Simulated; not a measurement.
# Nb (bcc): from the first guess to the electronic structure, part 2 of 2

Task: find the zero-pressure cell of Nb (bcc) and describe its electrons.

DFT PBEsol, scalar-relativistic, plane waves, PAW. Earlier steps stand in the parts before.

**6. Bands and density of states at the final cell**

Contents of input.yaml:

```yaml
crystal:
  lattice:
    - [-1.6359549821, 1.6359549821, 1.6359549821]
    - [1.6359549821, -1.6359549821, 1.6359549821]
    - [1.6359549821, 1.6359549821, -1.6359549821]
  atoms:
    - { symbol: Nb, position: [0.0, 0.0, 0.0] }
basis:
  ecutwfc: 420
  ecutrho_ratio: 4
kpoints:
  mp_grid: { grid: [18, 18, 18] }
  band_path:
    path:
      - [[0.0, 0.0, 0.0], [0.5, -0.5, 0.5], [0.0, 0.0, 0.5], [0.0, 0.0, 0.0], [0.25, 0.25, 0.25], [0.5, -0.5, 0.5]]
      - [[0.25, 0.25, 0.25], [0.0, 0.0, 0.5]]
    npoints: 14
hamiltonian:
  xc: pbesol
scf:
  occupations: { method: gaussian, width: 0.05 }
output:
  forces: true
  stress: true
  eigenvalues: true
  populations: true
  dos: { projected: true, de: 0.02, nscf_kmesh: { grid: [27, 27, 27] } }
  bader: true
```

Output:

```text
Warning: RAYON_NUM_THREADS=4 ignored (pool sized by the plan → 4); use --threads N
Engine: dft, x86_64-unknown-linux-gnu
Pseudopotentials: kind: paw
Pseudopotential: Nb, paw, valence charge 13, recommended cutoff 420 eV (normal), Nb.paw
Functional definition: PBEsol
  exchange = pbesol_x
  correlation = pbesol_c
Crystal: 1 atoms, lattice volume = 17.514 Å³
Basis set: ecut = 420 eV, 321 PW (Γ), exchange–correlation on 40×40×40 points (8 copies of the dense FFT grid, shifted against one another)
Bands: 11, of which v1, the nominal top of the filled ones, is band 7 counted from 1 (6 counted from 0)
Symmetry: 48 space group operations
Space group: Im-3m (ITA 229), of the structure as read, at distance tolerance 2.6e-5 Å
k-points: 195 of 5832
Non-local potential: Nb, projectors of the file, l = 0: 3, l = 1: 2, l = 2: 2, l = 3: 1
PAW form: soft (Blöchl's): semilocal exchange-correlation on the pseudo side does not see the compensation charge
PAW frozen core: Nb, regenerated for the run's functional, and the local potential with it (the file was generated under x = pbe(κ = 0.804, μ = 0.2195149727645171), c = pbe(β = 0.06672455060314922))
PAW one-centre angular grid: Nb, 590 points (default); XC on 64 Gauss nodes
Initial density: superposition of atomic densities (neutral atoms: chi_scale 0, normalization atom), corrected by the library's trained network
Initial wavefunctions: pseudopotential atomic-orbital guess
Functional: x = pbesol(κ = 0.804, μ = 0.12345679012345678), c = pbesol(β = 0.046)
SCF iter   1: F=—  HF=-4495.455409 eV  |F-HF|=—  |Δ(HF+E_count)|=         —  Δρ=6.11e-3  dr2=5.50e-3  ethr=1.77e-3  ⟨swp⟩=5.1  Hψ=12586  notcnv=0
preconditioner: auto → none  [metal: Δε(μ)=0.006 eV  Ē_g=7.841 eV  σ=0.050 eV  W_gap=0.06  n_scr=0 (ndim 8)  ℏωp=19.8 eV  f_vac=0.000  D(μ)=1.30/eV (n_scr^D=12)]
SCF iter   2: F=—  HF=-4495.453467 eV  |F-HF|=—  |Δ(HF+E_count)|=   1.94e-3  Δρ=2.05e-3  dr2=2.71e-4  ethr=4.23e-5  ⟨swp⟩=2.5  Hψ=5117  notcnv=0  defer=39
SCF iter   3: F=—  HF=-4495.453418 eV  |F-HF|=—  |Δ(HF+E_count)|=   4.92e-5  Δρ=7.24e-4  dr2=3.17e-5  ethr=2.08e-6  ⟨swp⟩=1.0  Hψ=2063  notcnv=0  defer=39
SCF iter   4: F=—  HF=-4495.453413 eV  |F-HF|=—  |Δ(HF+E_count)|=   4.19e-6  Δρ=3.19e-5  dr2=7.14e-8  ethr=2.44e-7  ⟨swp⟩=1.0  Hψ=2084  notcnv=0  defer=39
iter 5 did not close the SCF: its close was put off for the readings that it lacked (scf_convergence_deferred on its scf_iter line)
SCF iter   5: F=-4495.453413 eV  HF=-4495.453413 eV  |F-HF|=9.34e-10  |Δ(HF+E_count)|=   8.54e-8  Δρ=5.05e-6  dr2=1.57e-9  ethr=5.49e-10  ⟨swp⟩=2.0  Hψ=3303  notcnv=0  defer=39
SCF iter   6: F=-4495.453413 eV  HF=-4495.453413 eV  |F-HF|=1.82e-12  |Δ(HF+E_count)|=  5.46e-10  Δρ=1.71e-7  dr2=1.86e-12  ethr=1.21e-11  ⟨swp⟩=2.4  Hψ=7349  notcnv=0
SCF 1 converged in 6 iterations: F = -4495.453413 eV  dr2 = 1.86e-12
NSCF: frozen V_eff on 86 k-points
NSCF: frozen V_eff on 560 k-points
SCF converged after 6 iterations
Free energy (F): -4495.453413 eV
Harris-Foulkes:  -4495.453413 eV  (|F-HF|=1.82e-12)
Internal energy: -4495.451899 eV  (E = F + TS)
E sigma→0 (E₀):  -4495.452656 eV
Entropy (-TS):   -0.001515 eV (-1.515 meV/atom)
Fermi energy:    18.211601 eV
--- Per-component energies (eV) ---
  E_band       = -60.850862
  E_kinetic    = 396.109682
  E_local      = -678.207349  (includes V_loc(G=0)·N_el)
  E_nonlocal   = 121.820908
  E_hartree    = 210.767727
  E_xc         = -174.869966
  E_vxc        = -213.023310  (∫ρ·V_xc dr)
  E_paw        = -3017.889949  (= ΣΔE_a)
  E_vpaw       = -109.086252  (= ΣTr[D̂ρ^β])
  E_aug_tail   = 0.000006  (compensation charges beyond the density's cutoff)
  E_ewald      = -1353.371666
  E_core_change = 0.188709  (= ΣΔE_core)
  E_smearing   = -0.001515  (= −TS)
  E_closure    = -0.000000  (closes the sum)
  Σ components = -4495.453413   (vs F -4495.453413, Δ=0.00e0)
--- Forces (eV/Å), atoms counted from 1 ---
  atom   1  Nb     0.00000000     0.00000000     0.00000000
  max |Σ_I F_I| component: 3.90e-32 eV/Å
--- Stress (GPa, compression-positive) ---
        0.002745      -0.000000      -0.000000
       -0.000000       0.002745      -0.000000
       -0.000000       0.000000       0.002745
  P = ⅓ Tr σ = 0.0027 GPa (0.027 kbar)
--- Band table (eV; the first three rows and the last of 195) ---
  k-point 0: bands = ["-35.9864", "-11.2539", "-11.2539", "-11.2539", "12.2380", "18.5769", "18.5769", "18.5769", "21.5802", "21.5802", "32.4178"]
  k-point 1: bands = ["-35.9782", "-11.3029", "-11.2687", "-11.2544", "12.3706", "18.4938", "18.5579", "18.7041", "21.4482", "21.5798", "32.5294"]
  k-point 2: bands = ["-35.9545", "-11.4423", "-11.3109", "-11.2557", "12.7494", "18.2646", "18.4775", "19.0812", "21.1682", "21.5857", "32.8087"]
  k-point 194: bands = ["-35.5141", "-12.2719", "-12.2719", "-12.2719", "14.3186", "14.3186", "24.0556", "24.0556", "24.0556", "27.5049", "27.5049"]
--- Löwdin populations: 1 site ---
  site symbol       q [e]
     0     Nb     12.9585
  spilling = 0.003192 (of n_electrons = 13.000000)
--- Bader charges: 1 site ---
  site symbol  charge [e]  shift [e]
     0     Nb      0.0000     0.0000
  estimated error of the sums over rays = 3.1e-7 e
```

Wall time 3.7 s (4 threads of an x86-64 CPU, shared host); peak memory 0.38 GiB.

Read off: volume 17.514 Å³/atom, pressure 0.00 GPa, a metal on this mesh.

Levels next to the Fermi level at the named points, in eV from the Fermi level:

| point | filled | empty |
| --- | --- | --- |
| Γ | -5.97 | 0.36 0.36 0.36 |
| H | -3.89 -3.89 | 5.84 5.84 5.84 |
| N | -3.84 -1.74 | 2.44 3.42 4.13 |
| P | -1.10 -1.10 -1.10 | 4.27 4.27 |

Empty levels over 7.0 eV, where the set of bands solved is no longer complete, are left out.

Where fewer filled levels are listed, no further ones lie within 9 eV under the Fermi level in the band file.

Bands that cross the Fermi level on the path (counted from 0), with the number of crossings: 5: 3, 6: 7.

The density of states, summed over windows 1 eV wide (Fermi level at zero):

| from | to | total | Nb 4d | Nb 5s |
| --- | --- | --- | --- | --- |
| -7 | -6 | 0.00 | 0.00 | 0.00 |
| -6 | -5 | 0.04 | 0.00 | 0.03 |
| -5 | -4 | 0.11 | 0.01 | 0.09 |
| -4 | -3 | 0.75 | 0.51 | 0.20 |
| -3 | -2 | 1.21 | 1.03 | 0.14 |
| -2 | -1 | 1.39 | 1.34 | 0.02 |
| -1 | 0 | 1.42 | 1.26 | 0.11 |
| 0 | 1 | 0.79 | 0.66 | 0.08 |
| 1 | 2 | 0.57 | 0.49 | 0.03 |
| 2 | 3 | 1.02 | 0.97 | 0.02 |
| 3 | 4 | 1.33 | 1.30 | 0.02 |
| 4 | 5 | 1.49 | 1.35 | 0.10 |
| 5 | 6 | 0.60 | 0.44 | 0.11 |

The projection uses the shells of the potentials' files: it has no valence p orbitals on Nb, so such weight is missing from the shares.

**7. Outcome**

This closing draws on all 2 parts. Changes of volume or cell count from the first structure of part 1.

| quantity | value |
| --- | --- |
| space group | Im-3m (No. 229) |
| conventional cell | a = 3.272 Å, b = 3.272 Å, c = 3.272 Å, α = 90.00°, β = 90.00°, γ = 90.00° |
| volume | 17.514 Å³/atom |
| pressure | 0.00 GPa |
| gap | none (metal) |
| states at the Fermi level | 1.4 per eV per cell |

In words: Over the 3 runs shown the cell moved from 17.97 to 17.51 Å³/atom, a change of -2.5 %, where the pressure is zero within 0.01 GPa. It comes out metallic; the largest share of the states at the Fermi level is Nb 4d (88 % of the projected weight). Against the measured lattice constant a of Nb, 3.296 Å (quoted in “On the preparation and electronic properties of clean superconducting Nb(110) surfaces”, 2019, arxiv:1906.07796), the calculated 3.272 Å is off by -0.7 %. The calculation is for 0 K without zero-point motion.
